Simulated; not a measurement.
# CH₅FO₂Si: single points with varied inputs, part 2 of 2

Gaussian basis; the settings change from run to run. Earlier steps stand in the parts before.

## 7. r2SCAN/x2c-TZVPPall

Options: charge -1, multiplicity 2, atoms shaken by 0.15 Å, a point charge of -1.00 e beside it, rVV10 dispersion, relativity set to none.

The input, in.yaml:

```yaml
crystal:
  periodic: [false, false, false]
  atoms:
    - {symbol: C, position_ang: [-0.886226, 0.755722, -0.485761]}
    - {symbol: Si, position_ang: [0.394915, -0.127197, 0.257324]}
    - {symbol: O, position_ang: [-0.489078, -0.516643, 1.654432]}
    - {symbol: O, position_ang: [1.522789, -1.020391, -0.047012]}
    - {symbol: F, position_ang: [1.592815, 1.471395, 0.298304]}
    - {symbol: H, position_ang: [-1.671030, 1.171479, -0.280889]}
    - {symbol: H, position_ang: [-1.343556, -0.485705, -1.104224]}
    - {symbol: H, position_ang: [-0.688580, 0.712286, -1.957176]}
    - {symbol: H, position_ang: [-0.005792, -0.890238, 2.351362]}
    - {symbol: H, position_ang: [1.947459, -1.204277, -0.746241]}
basis:
  gaussian: {orbitals: x2c-TZVPPall, point_charges: [{charge: -1.00, position_ang: [6.294, -0.807, 0.241]}]}
total_charge: -1
magnetization: {spin_polarized: true, initial_magnetization: 1}
hamiltonian: {xc: {name: r2SCAN}, dispersion: rvv10, pseudopotentials: {relativity: none}}
```

Run with:

```bash
$ dft run in.yaml --threads 2 --pin off --events-out ev --progress --plain --max-ram 22528MiB --backend cpu
```

Standard output, cut to the lines that bear on the results:

```text
Functional definition: r2SCAN+rVV10
  name "r2SCAN+rVV10"
  cite "Furness, Kaplan, Ning, Perdew & Sun, J. Phys. Chem. Lett. 11, 8208 (2020) doi:10.1021/acs.jpclett.0c02405"
  cite "Furness, Kaplan, Ning, Perdew & Sun, J. Phys. Chem. Lett. 11, 9248 (2020) doi:10.1021/acs.jpclett.0c03077"
  cite "Vydrov & Van Voorhis, J. Chem. Phys. 133, 244103 (2010) doi:10.1063/1.3521275"
  cite "Sabatini, Gorni & de Gironcoli, Phys. Rev. B 87, 041108(R) (2013) doi:10.1103/PhysRevB.87.041108"
  cite "Ning et al., Phys. Rev. B 106, 075422 (2022) doi:10.1103/PhysRevB.106.075422"
  parent "r2scan"
[...]
1235 factors; their error is unknown
[...]
mean field -15796.90884244 eV, -580.5256924304 hartree, gradient 1.6e-5 eV, S^2 0.756083; 5 other end points of the search recorded, 0 dependent functions left out
reference -15796.90885738 eV, -580.5256929792 hartree; 26, 25 occupied and 210, 211 virtual orbitals, 1235 factors
WARN: the results are in doubt because the basis set is contracted for relativity, which is off
Total energy: -15796.90885738 eV, -580.5256929792 hartree
In doubt: the basis set is contracted for relativity, which is off
```

Wall time 22 s (2 threads of AMD EPYC 7R13, shared host); peak memory 0.54 GiB.

⟨S²⟩ 0.756. The log holds a warning on this run.

## 8. SVWN5/6-31G*

The input, in.yaml:

```yaml
crystal:
  periodic: [false, false, false]
  atoms:
    - {symbol: C, position_ang: [-1.006956, 0.446890, -0.840675]}
    - {symbol: Si, position_ang: [0.347490, 0.021935, 0.328143]}
    - {symbol: O, position_ang: [-0.317427, -0.419153, 1.744183]}
    - {symbol: O, position_ang: [1.330744, -1.187389, -0.168211]}
    - {symbol: F, position_ang: [1.274476, 1.313590, 0.517559]}
    - {symbol: H, position_ang: [-1.643641, 1.228872, -0.421422]}
    - {symbol: H, position_ang: [-1.627054, -0.429035, -1.040732]}
    - {symbol: H, position_ang: [-0.605045, 0.807777, -1.789902]}
    - {symbol: H, position_ang: [0.238814, -0.877270, 2.375961]}
    - {symbol: H, position_ang: [2.091800, -0.957218, -0.702007]}
basis:
  gaussian: {orbitals: "6-31G*"}
hamiltonian: {xc: {name: SVWN5}}
output: {forces: true}
```

Launched as before.

Standard output, cut to the lines that bear on the results:

```text
Functional definition: SVWN5
  name "SVWN5"
  cite "Dirac, Proc. Camb. Phil. Soc. 26, 376 (1930) doi:10.1017/S0305004100016108"
  cite "Slater, Phys. Rev. 81, 385 (1951) doi:10.1103/PhysRev.81.385"
  cite "Vosko, Wilk & Nusair, Can. J. Phys. 58, 1200 (1980) doi:10.1139/p80-159"
[...]
995 factors; their error is unknown
[...]
mean field -15722.69759635 eV, -577.7984794386 hartree, gradient 3.2e-5 eV, S^2 0.000000; 0 other end points of the search recorded, 0 dependent functions left out
[...]
reference -15722.69762633 eV, -577.7984805406 hartree; 25, 25 occupied and 64, 64 virtual orbitals, 995 factors
Total energy: -15722.69762633 eV, -577.7984805406 hartree
Atom 0 at    -1.006956     0.446890    -0.840675 Å, force     0.327353    -0.119047     0.303508 eV/Å
Atom 1 at     0.347490     0.021935     0.328143 Å, force    -0.241857     0.129559    -0.231213 eV/Å
Atom 2 at    -0.317427    -0.419153     1.744183 Å, force    -0.739909     0.321379    -0.300375 eV/Å
Atom 3 at     1.330744    -1.187389    -0.168211 Å, force    -0.492972    -0.540770     0.410418 eV/Å
Atom 4 at     1.274476     1.313590     0.517559 Å, force     0.216745     0.286543     0.027283 eV/Å
Atom 5 at    -1.643641     1.228872    -0.421422 Å, force    -0.230735     0.278370     0.153349 eV/Å
Atom 6 at    -1.627054    -0.429035    -1.040732 Å, force    -0.222779    -0.314849    -0.068436 eV/Å
Atom 7 at    -0.605045     0.807777    -1.789902 Å, force     0.137971     0.132190    -0.338568 eV/Å
Atom 8 at     0.238814    -0.877270     2.375961 Å, force     0.558712    -0.418746     0.523245 eV/Å
Atom 9 at     2.091800    -0.957218    -0.702007 Å, force     0.687472     0.245372    -0.479211 eV/Å
Dipole moment:     0.177354    -0.110632    -0.174021 e Å
```

It took 0.86 s on 2 threads of AMD EPYC 7R13, shared host; peak memory 0.44 GiB.

Largest force 0.873 eV/Å, dipole 1.31 D.

## 9. CAM-B3LYP/def2-SVP

Options: unrestricted orbitals, a grid of angular degree 47, D3(BJ) dispersion.

in.yaml, as its differences from that of step 8:

```diff
@@ -14,4 +14,5 @@
 basis:
-  gaussian: {orbitals: "6-31G*"}
-hamiltonian: {xc: {name: SVWN5}}
+  gaussian: {orbitals: def2-SVP, final_grid: {core_spheres: 20, valence_spheres: 16, degree: 47}}
+magnetization: {spin_polarized: true, initial_magnetization: 0}
+hamiltonian: {xc: {name: CAM-B3LYP}, dispersion: d3bj}
 output: {forces: true}
```

Same command.

Standard output, cut to the lines that bear on the results:

```text
Functional definition: CAM-B3LYP
  name "CAM-B3LYP"
  cite "Yanai, Tew & Handy, Chem. Phys. Lett. 393, 51 (2004) doi:10.1016/j.cplett.2004.06.011"
  cite "Iikura, Tsuneda, Yanai & Hirao, J. Chem. Phys. 115, 3540 (2001) doi:10.1063/1.1383587"
  cite "Becke, Phys. Rev. A 38, 3098 (1988) doi:10.1103/PhysRevA.38.3098"
  cite "Lee, Yang & Parr, Phys. Rev. B 37, 785 (1988) doi:10.1103/PhysRevB.37.785"
  cite "Vosko, Wilk & Nusair, Can. J. Phys. 58, 1200 (1980) doi:10.1139/p80-159"
[...]
  # Exact exchange under (alpha + beta erf(omega r))/r, Becke's under what is left of 1/r.
[...]
957 factors; integrals over basis functions are off by at most 1.1e-3 eV
304 factors; integrals over basis functions are off by at most 5.8e-6 eV
[...]
mean field -15800.77259427 eV, -580.6676826912 hartree, gradient 4.2e-5 eV, S^2 0.000000; 0 other end points of the search recorded, 0 dependent functions left out
[...]
Atom 0 at    -1.006956     0.446890    -0.840675 Å, force     0.187254    -0.037397     0.116967 eV/Å
Atom 1 at     0.347490     0.021935     0.328143 Å, force    -0.637625    -0.208045    -0.322571 eV/Å
Atom 2 at    -0.317427    -0.419153     1.744183 Å, force    -0.297488    -0.020341     0.294748 eV/Å
Atom 3 at     1.330744    -1.187389    -0.168211 Å, force     0.148006    -0.350381    -0.023115 eV/Å
Atom 4 at     1.274476     1.313590     0.517559 Å, force     0.502114     0.650228     0.100411 eV/Å
Atom 5 at    -1.643641     1.228872    -0.421422 Å, force    -0.161772     0.190835     0.101239 eV/Å
Atom 6 at    -1.627054    -0.429035    -1.040732 Å, force    -0.161317    -0.213845    -0.054284 eV/Å
Atom 7 at    -0.605045     0.807777    -1.789902 Å, force     0.082562     0.096005    -0.246897 eV/Å
Atom 8 at     0.238814    -0.877270     2.375961 Å, force     0.123485    -0.115978     0.180688 eV/Å
Atom 9 at     2.091800    -0.957218    -0.702007 Å, force     0.214781     0.008920    -0.147185 eV/Å
Dipole moment:     0.168570    -0.128903    -0.163924 e Å
```

Run time: 4.5 s. Hardware: 2 threads of AMD EPYC 7R13, shared host; peak memory 0.44 GiB.

Largest force 0.828 eV/Å, dipole 1.29 D, ⟨S²⟩ 0.000.

## 10. CCSD(T)/def2-SVPD

Set apart from the defaults: 1 DIIS vectors.

in.yaml, as its differences from that of step 9:

```diff
@@ -14,5 +14,4 @@
 basis:
-  gaussian: {orbitals: def2-SVP, final_grid: {core_spheres: 20, valence_spheres: 16, degree: 47}}
-magnetization: {spin_polarized: true, initial_magnetization: 0}
-hamiltonian: {xc: {name: CAM-B3LYP}, dispersion: d3bj}
-output: {forces: true}
+  gaussian: {orbitals: def2-SVPD}
+hamiltonian: {xc: {name: HF}}
+correlation: {method: ccsd_t, diis_vectors: 1}
```

Run with:

```bash
$ dft run in.yaml --threads 2 --pin off --events-out ev --progress --plain --max-ram 22528MiB --backend cuda --devices 0, --max-vram 18GiB
```

Standard output, cut to the lines that bear on the results:

```text
Functional definition: HF
  name "HF"
  cite "Fock, Z. Phys. 61, 126 (1930) doi:10.1007/BF01340294"
  parent pbe
[...]
1490 factors; integrals over basis functions are off by at most 1.0e-3 eV
[...]
mean field -15749.08796113 eV, -578.7683074564 hartree, gradient 1.7e-6 eV, S^2 0.000000; 0 other end points of the search recorded, 0 dependent functions left out
9 core orbitals not correlated: weight in the atoms' cores, before any rotation towards them, 1.000 or more for the frozen orbitals, at most 0.000 for the correlated occupied ones
reference -15749.08796113 eV, -578.7683074564 hartree; 16, 16 occupied and 128, 128 virtual orbitals, 1490 factors
second order -22.77474195 eV of doubles, -0.00000000 eV of singles
cycle   1  -22.97666975 eV  change   -2.0e-1 eV  update   1.1e-1
[...]
cycle  10  -23.59428165 eV  change    1.7e-5 eV  update   3.2e-5
perturbative correction -0.61528582 eV, -0.0226113369 hartree
Total energy: -15773.29752860 eV, -579.6579926511 hartree
```

Run time: 2.9 s. Hardware: 1 × H100 (card shared with other runs) with 2 threads of AMD EPYC 7R13, shared host; peak host memory 0.8 GiB.

T1 0.013.

## 11. The runs in one table

```
              level  charge  multiplicity              geometry  functions  energy (eV)    time
        B97/cc-pVTZ       0             1               relaxed        224   -15811.890   8.5 s
    CCSD(T)/cc-pVTZ       0             1               relaxed        224   -15790.601     5 s
  BLYP/ANO-RCC-VTZP      -1             2                scaled        224   -15835.957    16 s
  B3LYP5/def2-TZVPP       0             1                shaken        236   -15810.950     6 s
  revPBE/def2-mTZVP       0             1                shaken        123   -15804.844   1.8 s
r2SCAN/x2c-TZVPPall      -1             2  shaken, point charge        236   -15796.909    22 s
       SVWN5/6-31G*       0             1               relaxed         89   -15722.698  0.86 s
 CAM-B3LYP/def2-SVP       0             1               relaxed         99   -15800.912   4.5 s
  CCSD(T)/def2-SVPD       0             1               relaxed        153   -15773.298   2.9 s
```

## 12. Summary of results

The summary covers parts 1 to 2.

| quantity | value |
| --- | --- |
| runs | 9 |
| quickest | SVWN5/6-31G*, 0.86 s |
| slowest | r2SCAN/x2c-TZVPPall, 22 s |
| spread of total energies, same state and geometry | 89.2 eV |
| dipole, same state and geometry | 1.15 to 1.31 D |

In words: Run time spans a factor of 25, from SVWN5/6-31G* to r2SCAN/x2c-TZVPPall. The jobs differ in tasks and options as well as level. Total energies at one charge and spin differ by 89 eV between levels, so only differences within one level mean anything. At the PBE0-D4/def2-TZVP geometry and in the same state, runs without warnings or point charges leave forces up to 0.87 eV/Å (SVWN5/6-31G*), against 36.1 eV/Å where the atoms were moved. At that geometry and state the dipole changes by 13 % between the lowest and highest value.
